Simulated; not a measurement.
# AgRh (P-6m2): a series of runs

The runs below take AgRh through single point, equation of state, with LDA.

Everything below comes from runs of the program. Logs are shortened: lines on timing, memory, paths and dates and some standing lists are left out, and cuts for length are marked.

## Step 1: Starting point

Symmetry: P-6m2, No. 187, hexagonal system. Conventional cell: a = 2.778 Å, b = 2.778 Å, c = 4.809 Å, α = 90.00°, β = 90.00°, γ = 120.00°. Ag (site symmetry -6m2) has 6 Ag at 2.78 Å and 6 Rh at 2.89 Å as nearest neighbours. Around Rh (site symmetry -6m2) lie 6 Rh at 2.78 Å and 6 Ag at 2.89 Å.

The cell comes from a database or a generator and needn't be the stable form of this composition.

## Step 2: Single point, LDA, 15.10 Å³/atom (volume scaled by 0.94)

The input, input.yaml:

```yaml
crystal:
  lattice:
    - [2.7208868163, 0.0, 0.0]
    - [-1.3604434081, 2.3563571037, 0.0]
    - [0.0, 0.0, 4.7104397215]
  atoms:
    - { symbol: Ag, position: [0.0, 0.0, 0.5] }
    - { symbol: Rh, position: [0.6666666667, 0.3333333333, 0.0] }
hamiltonian:
  xc: lda
  pseudopotentials: { kind: paw }
kpoints:
  mp_grid: { grid: [11, 11, 6] }
scf:
  occupations: { method: fermi_dirac, width: 0.05 }
output:
  forces: true
  stress: true
  eigenvalues: true
  write_density: true
  write_potential: true
  elf: true
  volumetric_format: npy
```

Potentials or basis: built-in PAW.

Launch:

```
$ dft run input.yaml --threads 2 --pin off --max-ram 5632MiB --backend cpu --events-out ev --progress --plain --runs-dir out
```

Standard output:

```text
Warning: RAYON_NUM_THREADS=2 ignored (pool sized by the plan → 2); use --threads N
Engine: dft, x86_64-unknown-linux-gnu
Pseudopotentials: kind: paw
Pseudopotential: Ag, paw, valence charge 19, recommended cutoff 420 eV (normal), Ag.paw
Pseudopotential: Rh, paw, valence charge 17, recommended cutoff 420 eV (normal), Rh.paw
Functional definition: SPW92
  exchange = slater_x
  correlation = pw_c
Crystal: 2 atoms, lattice volume = 30.200 Å³
Basis set: ecut = 420 eV, 597 PW (Γ)
Bands: 22, of which v1, the nominal top of the filled ones, is band 18 counted from 1 (17 counted from 0)
Symmetry: 12 space group operations
Space group: P-6m2 (ITA 187), of the structure as read, at distance tolerance 3.1e-5 Å
k-points: 64 of 726 (time reversal used)
Non-local potential: Ag, projectors of the file, l = 0: 3, l = 1: 2, l = 2: 2, l = 3: 1
Non-local potential: Rh, projectors of the file, l = 0: 3, l = 1: 2, l = 2: 2, l = 3: 1
PAW form: soft (Blöchl's): semilocal exchange-correlation on the pseudo side does not see the compensation charge
PAW frozen core: Ag, regenerated for the run's functional, and the local potential with it (the file was generated under x = pbe(κ = 0.804, μ = 0.2195149727645171), c = pbe(β = 0.06672455060314922))
PAW frozen core: Rh, regenerated for the run's functional, and the local potential with it (the file was generated under x = pbe(κ = 0.804, μ = 0.2195149727645171), c = pbe(β = 0.06672455060314922))
PAW one-centre angular grid: Ag, 590 points (default); XC on 64 Gauss nodes
PAW one-centre angular grid: Rh, 590 points (default); XC on 64 Gauss nodes
Initial density: superposition of atomic densities (neutral atoms: chi_scale 0, normalization atom), corrected by the library's trained network
Initial wavefunctions: pseudopotential atomic-orbital guess
Functional: x = slater, c = lda
SCF iter   1: F=—  HF=-13736.250426 eV  |F-HF|=—  |Δ(HF+E_count)|=         —  Δρ=1.71e-2  dr2=5.04e-2  ethr=1.77e-3  ⟨swp⟩=5.0  Hψ=5441  notcnv=0
preconditioner: auto → Kerker (q_TF=auto, 2.809 Å⁻¹)  [metal: Δε(μ)=0.050 eV  Ē_g=9.521 eV  σ=0.050 eV  W_gap=0.24  n_scr=10 (ndim 8)  ℏωp=30.2 eV  f_vac=0.000  D(μ)=2.69/eV (n_scr^D=36)]
SCF iter   2: F=—  HF=-13736.239609 eV  |F-HF|=—  |Δ(HF+E_count)|=   1.08e-2  Δρ=6.88e-3  dr2=6.08e-3  ethr=1.40e-4  ⟨swp⟩=2.7  Hψ=2600  notcnv=0
SCF iter   3: F=—  HF=-13736.237601 eV  |F-HF|=—  |Δ(HF+E_count)|=   2.01e-3  Δρ=1.85e-3  dr2=7.99e-4  ethr=1.69e-5  ⟨swp⟩=2.4  Hψ=1838  notcnv=0
SCF iter   4: F=—  HF=-13736.237381 eV  |F-HF|=—  |Δ(HF+E_count)|=   2.20e-4  Δρ=4.97e-4  dr2=1.16e-4  ethr=2.22e-6  ⟨swp⟩=1.2  Hψ=1552  notcnv=0
SCF iter   5: F=—  HF=-13736.237348 eV  |F-HF|=—  |Δ(HF+E_count)|=   3.33e-5  Δρ=3.00e-4  dr2=5.74e-5  ethr=3.21e-7  ⟨swp⟩=2.0  Hψ=2021  notcnv=0
SCF iter   6: F=—  HF=-13736.237331 eV  |F-HF|=—  |Δ(HF+E_count)|=   1.64e-5  Δρ=9.28e-5  dr2=1.42e-6  ethr=1.60e-7  ⟨swp⟩=1.4  Hψ=1571  notcnv=0
SCF iter   7: F=-13736.237331 eV  HF=-13736.237331 eV  |F-HF|=2.89e-8  |Δ(HF+E_count)|=   3.21e-7  Δρ=1.57e-5  dr2=4.70e-8  ethr=2.78e-10  ⟨swp⟩=6.3  Hψ=9436  notcnv=0
SCF 1 converged in 7 iterations: F = -13736.237331 eV  dr2 = 4.70e-8
SCF converged after 7 iterations
Free energy (F): -13736.237331 eV
Harris-Foulkes:  -13736.237331 eV  (|F-HF|=2.89e-8)
Internal energy: -13736.213407 eV  (E = F + TS)
E sigma→0 (E₀):  -13736.225369 eV
Entropy (-TS):   -0.023924 eV (-11.962 meV/atom)
Fermi energy:    19.222919 eV
--- Per-component energies (eV) ---
  E_band       = -316.946045
  E_kinetic    = 1101.099264
  E_local      = -3721.082293  (includes V_loc(G=0)·N_el)
  E_nonlocal   = 447.973388
  E_hartree    = 1527.559145
  E_xc         = -404.252996
  E_vxc        = -512.707956  (∫ρ·V_xc dr)
  E_paw        = -7234.273800  (= ΣΔE_a)
  E_vpaw       = -687.341470  (= ΣTr[D̂ρ^β])
  E_aug_tail   = 0.001029  (compensation charges beyond the density's cutoff)
  E_ewald      = -5454.584434
  E_core_change = 1.347290  (= ΣΔE_core)
  E_smearing   = -0.023924  (= −TS)
  E_closure    = 0.000000  (closes the sum)
  Σ components = -13736.237331   (vs F -13736.237331, Δ=0.00e0)
--- Forces (eV/Å), atoms counted from 1 ---
  atom   1  Ag     0.00000000     0.00000000     0.00000000
  atom   2  Rh     0.00000000     0.00000000     0.00000000
  max |Σ_I F_I| component: 1.85e-17 eV/Å
--- Stress (GPa, compression-positive) ---
       -5.997569       0.000000       0.000000
        0.000000      -5.997569       0.000000
        0.000000       0.000000      -7.287579
  P = ⅓ Tr σ = -6.4276 GPa (-64.276 kbar)
--- Band table (eV; the first three rows and the last of 64) ---
  k-point 0: bands = ["-72.2696", "-58.6310", "-35.8041", "-35.6932", "-35.6932", "-26.4386", "-26.3781", "-26.3781", "11.5195", "13.0915", "14.7745", "14.7745", "15.6986", "16.0775", "16.0775", "17.2515", "17.2515", "19.2105", "19.3693", "19.3693", "24.9285", "35.8649"]
  k-point 1: bands = ["-72.2696", "-58.6310", "-35.8036", "-35.6932", "-35.6932", "-26.4398", "-26.3781", "-26.3781", "11.7218", "13.1472", "14.7632", "14.7632", "15.6127", "16.0481", "16.0481", "17.3123", "17.3123", "18.3239", "19.3611", "19.3611", "26.1943", "35.2394"]
  k-point 2: bands = ["-72.2696", "-58.6311", "-35.8027", "-35.6932", "-35.6932", "-26.4422", "-26.3781", "-26.3781", "12.2041", "13.3428", "14.7425", "14.7425", "15.2945", "15.9901", "15.9901", "16.9738", "17.4368", "17.4368", "19.3386", "19.3386", "28.7873", "34.0760"]
  k-point 63: bands = ["-72.2392", "-58.5583", "-35.8923", "-35.8440", "-35.7675", "-26.7732", "-26.6769", "-26.3630", "13.9194", "14.2355", "14.5451", "14.5810", "15.0671", "16.5520", "17.1119", "17.6247", "18.0703", "19.2792", "24.2672", "25.8085", "26.6989", "27.9478"]
```

Wall time 4.5 s (2 threads of Intel Xeon at 2.50GHz (Skylake/Cascade Lake), shared host); peak memory 0.37 GiB.

Results:

| Quantity | Value |
| --- | --- |
| Free energy | -13736.2373 eV |
| Pressure | -6.4 GPa |
| Band gap on the k mesh | none (metal or under the smearing width) |

Caveat: the PAW data sets come from PBE, with cores solved anew for the run's functional, which leaves a small shift of forces and pressure.

## Step 3: Single point, LDA, 15.42 Å³/atom (volume scaled by 0.96)

The input, input.yaml:

```yaml
crystal:
  lattice:
    - [2.7400486223, 0.0, 0.0]
    - [-1.3700243112, 2.3729517146, 0.0]
    - [0.0, 0.0, 4.7436129252]
  atoms:
    - { symbol: Ag, position: [0.0, 0.0, 0.5] }
    - { symbol: Rh, position: [0.6666666667, 0.3333333333, 0.0] }
hamiltonian:
  xc: lda
  pseudopotentials: { kind: paw }
kpoints:
  mp_grid: { grid: [11, 11, 6] }
scf:
  occupations: { method: fermi_dirac, width: 0.05 }
output:
  forces: true
  stress: true
  eigenvalues: true
```

Potentials or basis: built-in PAW.

Launch:

```
$ dft run input.yaml --threads 2 --pin off --max-ram 5632MiB --backend cpu --events-out ev --progress --plain --runs-dir out
```

It took 3.2 s on 2 threads of Intel Xeon at 2.50GHz (Skylake/Cascade Lake), shared host; peak memory 0.36 GiB.

Results (log left out):

```yaml
Free_energy: -13736.2044 eV
Pressure: -9.9 GPa
Band_gap_on_the_k_mesh: none (metal or under the smearing width)
```

Caveat: the PAW data sets come from PBE, with cores solved anew for the run's functional, which leaves a small shift of forces and pressure.

## Step 4: Single point, LDA, 15.74 Å³/atom (volume scaled by 0.98)

input.yaml: that of step 3 with these lines changed.

```diff
@@ -2,5 +2,5 @@
   lattice:
-    - [2.7400486223, 0.0, 0.0]
-    - [-1.3700243112, 2.3729517146, 0.0]
-    - [0.0, 0.0, 4.7436129252]
+    - [2.7589461066, 0.0, 0.0]
+    - [-1.3794730533, 2.389317416, 0.0]
+    - [0.0, 0.0, 4.7763285309]
   atoms:
```

Launch:

```
$ dft run input.yaml --threads 2 --pin off --max-ram 5632MiB --backend cpu --events-out ev --progress --plain --runs-dir out
```

Wall time 3.2 s (2 threads of Intel Xeon at 2.50GHz (Skylake/Cascade Lake), shared host); peak memory 0.36 GiB.

The run converged. Its results:

```yaml
Free_energy: -13736.1583 eV
Pressure: -13.0 GPa
Band_gap_on_the_k_mesh: none (metal or under the smearing width)
```

Caveat: the PAW data sets come from PBE, with cores solved anew for the run's functional, which leaves a small shift of forces and pressure.

## Step 5: Single point, LDA, 16.06 Å³/atom

input.yaml: that of step 4 with these lines changed.

```diff
@@ -2,5 +2,5 @@
   lattice:
-    - [2.7589461066, 0.0, 0.0]
-    - [-1.3794730533, 2.389317416, 0.0]
-    - [0.0, 0.0, 4.7763285309]
+    - [2.7775881998, 0.0, 0.0]
+    - [-1.3887940999, 2.4054619423, 0.0]
+    - [0.0, 0.0, 4.808602]
   atoms:
@@ -19 +19,5 @@
   eigenvalues: true
+  write_density: true
+  write_potential: true
+  elf: true
+  volumetric_format: npy
```

Launch:

```
$ dft run input.yaml --threads 2 --pin off --max-ram 5632MiB --backend cpu --events-out ev --progress --plain --runs-dir out
```

It took 4.4 s on 2 threads of Intel Xeon at 2.50GHz (Skylake/Cascade Lake), shared host; peak memory 0.37 GiB.

It converged, with:

| Item | Value |
| --- | --- |
| Free energy | -13736.1008 eV |
| Pressure | -15.6 GPa |
| Band gap on the k mesh | none (metal or under the smearing width) |

Caveat: the PAW data sets come from PBE, with cores solved anew for the run's functional, which leaves a small shift of forces and pressure.

## Step 6: Single point, LDA, 16.39 Å³/atom (volume scaled by 1.02)

The input, input.yaml:

```yaml
crystal:
  lattice:
    - [2.7959833597, 0.0, 0.0]
    - [-1.3979916799, 2.4213926181, 0.0]
    - [0.0, 0.0, 4.8404479744]
  atoms:
    - { symbol: Ag, position: [0.0, 0.0, 0.5] }
    - { symbol: Rh, position: [0.6666666667, 0.3333333333, 0.0] }
hamiltonian:
  xc: lda
  pseudopotentials: { kind: paw }
kpoints:
  mp_grid: { grid: [11, 11, 6] }
scf:
  occupations: { method: fermi_dirac, width: 0.05 }
output:
  forces: true
  stress: true
  eigenvalues: true
```

Potentials or basis: built-in PAW.

Launch:

```
$ dft run input.yaml --threads 2 --pin off --max-ram 5632MiB --backend cpu --events-out ev --progress --plain --runs-dir out
```

Run time: 3.4 s. Hardware: 2 threads of Intel Xeon at 2.50GHz (Skylake/Cascade Lake), shared host; peak memory 0.37 GiB.

It converged, with:

```
Free energy            : -13736.0336 eV
Pressure               : -17.9 GPa
Band gap on the k mesh : none (metal or under the smearing width)
```

Caveat: the PAW data sets come from PBE, with cores solved anew for the run's functional, which leaves a small shift of forces and pressure.

## Step 7: Single point, LDA, 16.71 Å³/atom (volume scaled by 1.04)

input.yaml: that of step 6 with these lines changed.

```diff
@@ -2,5 +2,5 @@
   lattice:
-    - [2.7959833597, 0.0, 0.0]
-    - [-1.3979916799, 2.4213926181, 0.0]
-    - [0.0, 0.0, 4.8404479744]
+    - [2.8141396046, 0.0, 0.0]
+    - [-1.4070698023, 2.4371163874, 0.0]
+    - [0.0, 0.0, 4.8718803355]
   atoms:
```

Launch:

```
$ dft run input.yaml --threads 2 --pin off --max-ram 5632MiB --backend cpu --events-out ev --progress --plain --runs-dir out
```

It took 3.9 s on 2 threads of Intel Xeon at 2.50GHz (Skylake/Cascade Lake), shared host; peak memory 0.37 GiB.

It converged, with:

```
Free energy            : -13735.9579 eV
Pressure               : -19.8 GPa
Band gap on the k mesh : none (metal or under the smearing width)
```

Caveat: the PAW data sets come from PBE, with cores solved anew for the run's functional, which leaves a small shift of forces and pressure.

## Step 8: Single point, LDA, 17.03 Å³/atom (volume scaled by 1.06)

input.yaml: that of step 7 with these lines changed.

```diff
@@ -2,5 +2,5 @@
   lattice:
-    - [2.8141396046, 0.0, 0.0]
-    - [-1.4070698023, 2.4371163874, 0.0]
-    - [0.0, 0.0, 4.8718803355]
+    - [2.8320645439, 0.0, 0.0]
+    - [-1.416032272, 2.4526398402, 0.0]
+    - [0.0, 0.0, 4.9029122571]
   atoms:
```

Launch:

```
$ dft run input.yaml --threads 2 --pin off --max-ram 5632MiB --backend cpu --events-out ev --progress --plain --runs-dir out
```

Run time: 3.8 s. Hardware: 2 threads of Intel Xeon at 2.50GHz (Skylake/Cascade Lake), shared host; peak memory 0.37 GiB.

It converged, with:

| Property | Result |
| --- | --- |
| Free energy | -13735.8749 eV |
| Pressure | -21.5 GPa |
| Band gap on the k mesh | none (metal or under the smearing width) |

Caveat: the PAW data sets come from PBE, with cores solved anew for the run's functional, which leaves a small shift of forces and pressure.

## Step 9: Equation of state, LDA

Potentials or basis: built-in PAW.

This step only gathers the single runs of the series.

What came out:

```
Equilibrium volume                        : 14.61 Å³/atom (rough: see the caveat)
Bulk modulus at fixed shape and positions : 213 GPa (rough)
```

Energy against volume, from the lowest point:
```
volume (Å³/atom)  energy (meV/atom)
          15.100               0.00
          15.421              16.48
          15.743              39.53
          16.064              68.25
          16.385             101.87
          16.707             139.73
          17.028             181.22
```

Caveat: the minimum lies near or beyond the end of the volumes run; the cell was scaled at fixed shape and fractional positions, which overstates the stiffness of a crystal with free parameters, most of all of layers and chains.
